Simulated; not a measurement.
**C3H5BO: reading failed and doubtful runs**

4 inputs were typed for C3H5BO. Each is run as it stands; the log then has to tell whether the result can be used.

Method: the settings change from run to run; program: unnamed code, Gaussian basis.

### Step 1. The molecule

An earlier PBE0-D4 in a triple-zeta def2 set relaxation fixed the geometry.

SMILES `O=C1CBC1`, 10 atoms, charge 0, spin multiplicity 1.

Atoms are counted from 1 here; the program's logs count them from 0.

Bond lengths: O1–C2 1.196 Å, C2–C3 1.527 Å, C2–C5 1.527 Å, C3–B4 1.580 Å, C3–H6 1.089 Å, C3–H7 1.100 Å, B4–C5 1.580 Å, B4–H8 1.190 Å, C5–H9 1.089 Å, C5–H10 1.100 Å. Angles: O1–C2–C3 131.6°, O1–C2–C5 131.6°, C3–C2–C5 95.3°, C2–C3–B4 83.8°, C2–C3–H6 119.0°, C2–C3–H7 109.4°, B4–C3–H6 126.5°, B4–C3–H7 107.0°, H6–C3–H7 108.5°, C3–B4–C5 91.1°, C3–B4–H8 134.4°, C5–B4–H8 134.4°, C2–C5–B4 83.8°, C2–C5–H9 119.0°, C2–C5–H10 109.5°, B4–C5–H9 126.5°, B4–C5–H10 107.0°, H9–C5–H10 108.5°.

As a file:

```mol
C3H5BO
  3D, bonds by distance, orders not assigned

 10 10  0  0  0  0  0  0  0  0999 V2000
   -0.1932    0.3265   -2.1625 O   0  0
    0.0093    0.2442   -0.9864 C   0  0
    0.8689   -0.7185   -0.1709 C   0  0
   -0.2395   -0.5018    0.9343 B   0  0
   -0.7449    0.8107    0.2140 C   0  0
    1.1647   -1.6682   -0.6147 H   0  0
    1.7740   -0.1974    0.1754 H   0  0
   -0.5983   -1.1200    1.8858 H   0  0
   -1.7810    1.1221    0.0876 H   0  0
   -0.1770    1.6512    0.6404 H   0  0
  1  2  8  0
  2  3  8  0
  3  4  8  0
  4  5  8  0
  3  6  8  0
  3  7  8  0
  4  8  8  0
  5  9  8  0
  5 10  8  0
  2  5  8  0
M  END
```

### Step 2. Try 1

File in.yaml:

```yaml
crystal:
  periodic: [false, false, false]
  atoms:
    - {symbol: O, position_ang: [-0.241555, 0.408082, -2.703174]}
    - {symbol: C, position_ang: [0.011686, 0.305287, -1.233011]}
    - {symbol: C, position_ang: [1.086089, -0.898140, -0.213646]}
    - {symbol: B, position_ang: [-0.299389, -0.627271, 1.167853]}
    - {symbol: C, position_ang: [-0.931157, 1.013435, 0.267491]}
    - {symbol: H, position_ang: [1.455911, -2.085244, -0.768324]}
    - {symbol: H, position_ang: [2.217522, -0.246786, 0.219236]}
    - {symbol: H, position_ang: [-0.747862, -1.399940, 2.357291]}
    - {symbol: H, position_ang: [-2.226257, 1.402612, 0.109468]}
    - {symbol: H, position_ang: [-0.221239, 2.063964, 0.800441]}
basis:
  gaussian: {orbitals: aug-pcseg-2}
hamiltonian: {xc: {name: wPBEh}}
accuracy: high
```

On the command line:

```
$ dft run in.yaml --threads 2 --pin off --events-out ev --progress --plain --max-ram 4352MiB
```

What it wrote:

```text
Functional definition: wPBEh
  name "wPBEh"
  cite "Heyd, Scuseria & Ernzerhof, J. Chem. Phys. 118, 8207 (2003) doi:10.1063/1.1564060"
  cite "Krukau, Vydrov, Izmaylov & Scuseria, J. Chem. Phys. 125, 224106 (2006) doi:10.1063/1.2404663"
  cite "Heyd & Scuseria, J. Chem. Phys. 120, 7274 (2004) doi:10.1063/1.1668634"
  cite "Ernzerhof & Perdew, J. Chem. Phys. 109, 3313 (1998) doi:10.1063/1.476928"
  cite "Perdew, Burke & Ernzerhof, Phys. Rev. Lett. 77, 3865 (1996) doi:10.1103/PhysRevLett.77.3865"
  parent pbe
  parameter a = 0.25
  parameter omega = 0.11/bohr
  exchange = wpbe_x - a*pbe_x_sr(omega) + a*exact_x_sr(omega)
  correlation = pbe_c
5332 factors; integrals over basis functions are off by at most 3.1e-9 eV
Error: with its integrals the run needs 5.50 GiB of memory, and 4.25 GiB are given
refused for memory
```

Wall time 36 s (2 threads of Arm Neoverse V2, shared host); peak memory 2.8 GiB.

Diagnosis: The line that matters: «with its integrals the run needs 5.50 GiB of memory, and 4.25 GiB are given» The job doesn't fit into the memory allowed. It asks for 5.50 GiB, and 4.25 GiB are there. Its coordinates are also moved off the relaxed structure.

### Step 3. Try 2

File in.yaml:

```yaml
crystal:
  periodic: [false, false, false]
  atoms:
    - {symbol: O, position_ang: [-0.135004, 0.166025, -2.227456]}
    - {symbol: C, position_ang: [-0.424515, -0.082450, -0.870922]}
    - {symbol: C, position_ang: [0.875091, -0.652602, 0.229619]}
    - {symbol: B, position_ang: [-0.213841, -0.616663, 1.042757]}
    - {symbol: C, position_ang: [-1.002946, 1.027421, 0.280854]}
    - {symbol: H, position_ang: [1.182385, -1.650702, -0.737622]}
    - {symbol: H, position_ang: [1.428748, -0.050702, 0.222353]}
    - {symbol: H, position_ang: [-0.590616, -0.951798, 1.816792]}
    - {symbol: H, position_ang: [-1.637154, 1.349181, 0.007737]}
    - {symbol: H, position_ang: [-0.350695, 1.300487, 0.674959]}
basis:
  gaussian: {orbitals: def2-TZVPD}
total_charge: -1
magnetization: {spin_polarized: true, initial_magnetization: 2}
hamiltonian: {xc: {name: r2SCANh}, dispersion: d3bj}
output: {forces: true}
```

Launched as before.

What it wrote:

```text
Error: a molecule whose nuclei and cores have a total charge of 36 cannot have a net charge of -1 together with 2 unpaired electrons
```

Run time: 0.05 s. Hardware: 2 threads of Arm Neoverse V2, shared host.

Diagnosis: Refused before any calculation. The number of unpaired electrons doesn't fit the electron count. Its coordinates are also moved off the relaxed structure. To mend it, make charge and initial_magnetization agree: an even electron count takes an even number of unpaired electrons.

### Step 4. Try 3

File in.yaml:

```yaml
crystal:
  periodic: [false, false, false]
  atoms:
    - {symbol: O, position_ang: [-0.193674, 0.332718, -2.225278]}
    - {symbol: C, position_ang: [0.003972, 0.244311, -0.926533]}
    - {symbol: C, position_ang: [0.832499, -0.686606, -0.190387]}
    - {symbol: B, position_ang: [-0.237052, -0.487241, 0.957132]}
    - {symbol: C, position_ang: [-0.722068, 0.869465, 0.228493]}
    - {symbol: H, position_ang: [1.166173, -1.675841, -0.607185]}
    - {symbol: H, position_ang: [1.808871, -0.174520, 0.133162]}
    - {symbol: H, position_ang: [-0.584859, -1.132789, 1.932205]}
    - {symbol: H, position_ang: [-1.766826, 1.170898, 0.076653]}
    - {symbol: H, position_ang: [-0.180023, 1.637957, 0.665477]}
basis:
  gaussian: {orbitals: def2-mTZVPP, final_grid: {core_spheres: 20, valence_spheres: 16, degree: 47}}
hamiltonian: {xc: {name: M06-2X}}
output: {forces: true}
```

The command is unchanged.

What it wrote:

```text
Error: YAML parse error: error: line 16 column 19: hamiltonian.xc: no functional is named "M06-2X"; the names, which are not case-sensitive, are SVWN5, SPW92, PBE, PBE0, PBEsol, revPBE, revPBE0, RPBE, rPW86-PBE, HSE06, wPBEh, LC-wPBE, HISS, HF, BLYP, B3LYP, B3LYP5, BHLYP, CAM-B3LYP, r2SCAN, r2SCANh, r2SCAN0, r2SCAN50, B97, wB97, wB97X, wB97X-V, B97M-V, wB97M-V, B2PLYP, B2GP-PLYP, PBE0-DH, PBE-QIDH
  --> <input>:16:19
   |
14 | basis:
15 |   gaussian: {orbitals: def2-mTZVPP, final_grid: {core_spheres: 20, valence_spheres:…
16 | hamiltonian: {xc: {name: M06-2X}}
   |                   ^ hamiltonian.xc: no functional is named "M06-2X"; the names, which are not case-sensitive, are SVWN5, SPW92, PBE, PBE0, PBEsol, revPBE, revPBE0, RPBE, rPW86-PBE, HSE06, wPBEh, LC-wPBE, HISS, HF, BLYP, B3LYP, B3LYP5, BHLYP, CAM-B3LYP, r2SCAN, r2SCANh, r2SCAN0, r2SCAN50, B97, wB97, wB97X, wB97X-V, B97M-V, wB97M-V, B2PLYP, B2GP-PLYP, PBE0-DH, PBE-QIDH
17 | output: {forces: true}
   |
```

Run time: 0.05 s. Hardware: 2 threads of Arm Neoverse V2, shared host.

What is wrong: The program refused the input. The method's name isn't one that the program takes here. Its coordinates are also moved off the relaxed structure. Cure: name a functional that the program knows.

### Step 5. Try 4

File in.yaml:

```yaml
crystal:
  periodic: [false, false, false]
  atoms:
    - {symbol: O, position_ang: [-0.365179, 0.616932, -4.086609]}
    - {symbol: C, position_ang: [0.017666, 0.461528, -1.864043]}
    - {symbol: C, position_ang: [1.641930, -1.357791, -0.322986]}
    - {symbol: B, position_ang: [-0.452611, -0.948297, 1.765539]}
    - {symbol: C, position_ang: [-1.407706, 1.532093, 0.404388]}
    - {symbol: H, position_ang: [2.201019, -3.152433, -1.161539]}
    - {symbol: H, position_ang: [3.352409, -0.373086, 0.331437]}
    - {symbol: H, position_ang: [-1.130605, -2.116403, 3.563710]}
    - {symbol: H, position_ang: [-3.365614, 2.120442, 0.165492]}
    - {symbol: H, position_ang: [-0.334464, 3.120262, 1.210091]}
basis:
  gaussian: {orbitals: aug-cc-pVTZ, fitting: {mean_field: def2-universal-jkfit}, nuclear_model: gaussian}
hamiltonian: {xc: {name: r2SCANh}}
```

Launched as before.

What it wrote:

```text
Functional definition: r2SCANh
  name "r2SCANh"
  cite "Bursch, Neugebauer, Ehlert & Grimme, J. Chem. Phys. 156, 134105 (2022) doi:10.1063/5.0086040"
  cite "Furness, Kaplan, Ning, Perdew & Sun, J. Phys. Chem. Lett. 11, 8208 (2020) doi:10.1021/acs.jpclett.0c02405"
  cite "Furness, Kaplan, Ning, Perdew & Sun, J. Phys. Chem. Lett. 11, 9248 (2020) doi:10.1021/acs.jpclett.0c03077"
  parent r2scan
  parameter a = 0.1
  parameter k0 = 0.174
  parameter k1 = 0.065
  parameter a1 = 4.9479
  exchange = (1 - a)*r2scan_x(k0 = k0, k1 = k1, a1 = a1) + a*exact_x
  correlation = r2scan_c
467 factors; integrals over basis functions are off by at most 1.4e0 eV
mean field evaluation 1: about -5846.3907 eV, gradient 9.2e1 eV
mean field evaluation 2: about -5422.3503 eV, gradient 2.1e2 eV
mean field evaluation 4: about -5830.2824 eV, gradient 1.1e2 eV
mean field evaluation 8: about -5869.8168 eV, gradient 2.5e1 eV
mean field evaluation 16: about -5871.7160 eV, gradient 5.7e-2 eV
mean field evaluation 32: about -5871.7168 eV, gradient 1.1e-4 eV
mean field evaluation 64: about -5871.7168 eV, gradient 2.3e-6 eV
mean field evaluation 96: about -5854.1416 eV, gradient 9.9e1 eV
mean field evaluation 128: about -5870.8461 eV, gradient 1.2e1 eV
mean field evaluation 160: about -5871.6322 eV, gradient 2.2e0 eV
mean field -5871.71681956 eV, -215.7816131262 hartree, gradient 8.6e-6 eV, S^2 0.000000; 16 other end points of the search recorded, 0 dependent functions left out
reference -5871.71686194 eV, -215.7816146836 hartree; 18, 18 occupied and 327, 327 virtual orbitals, 467 factors
Total energy: -5871.71686194 eV, -215.7816146836 hartree
```

It took 81 s on 2 threads of Arm Neoverse V2, shared host; peak memory 0.64 GiB.

Diagnosis: It ended without an error, which proves nothing about the input. The coordinates are in bohr but typed as ångström. The shortest distance is 2.06 Å (C3–H6), against 1.09 Å in the relaxed molecule. Its energy is no property of the relaxed molecule. Fix: take the coordinates from the file in ångström.

### Step 6. How the tries ended

| try | level | ended | cause | time |
| --- | --- | --- | --- | --- |
| 1 | wPBEh/aug-pcseg-2 | refused | the job doesn't fit into the memory allowed | 36 s |
| 2 | r2SCANh/def2-TZVPD | refused | the number of unpaired electrons doesn't fit the electron count | 0.05 s |
| 3 | M06-2X/def2-mTZVPP | refused | the method's name isn't one that the program takes here | 0.05 s |
| 4 | r2SCANh/aug-cc-pVTZ | converged | the coordinates are in bohr but typed as ångström | 81 s |

3 refused, 1 converged. The dangerous case is the input that converges on a wrong geometry, charge, spin, basis or grid: often only a look at the input shows it.
